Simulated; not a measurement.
# MnCo: the effect of target pressure

The system is MnCo.

```
Co Mn
1.0
     2.85360    0.00000    0.00000
     0.00000    2.85360    0.00000
     0.00000    0.00000    2.85360
Co Mn
1 1
Direct
  0.50000 0.50000 0.50000
  0.00000 0.00000 0.00000
```

The cell comes from a database or a generator and needn't be the stable form of this composition.

Alike in all runs:

* Program: an electronic-structure code
* Task: relaxation of cell and atoms
* Functional: PBEsol
* Potentials or basis: all-electron LAPW, scalar-relativistic
* Basis error allowed: 0.001 eV/atom
* k mesh: 9 × 9 × 9
* Occupations: fermi-dirac, width 0.05 eV
* Spin: collinear spin, ferromagnetic start
* Starting moments: [2.0, 4.0] μB

Each run relaxes the cell or the atoms first.

Q: One run gave: relaxed volume 10.28 Å³/atom; moment 3.88 μB. Which target pressure did it use?
A. 0 GPa
B. 5 GPa
C. 30 GPa
D. 10 GPa
E. 20 GPa

A: E.

| target pressure | relaxed volume (Å³/atom) | moment (μB) |
| --- | --- | --- |
| 0 GPa | 11.09 | 3.98 |
| 5 GPa | 10.85 | 3.95 |
| 10 GPa | 10.64 | 3.93 |
| 20 GPa | 10.28 | 3.88 |
| 30 GPa | 9.97 | 3.83 |

Time and hardware: 5 timed runs behind this (PBEsol cell relaxation; inputs of 2 atoms) took 40 to 49 s of wall time each (median 42 s), on 2 threads of Arm Neoverse V2. The hosts were shared with other jobs. The program was a development build.
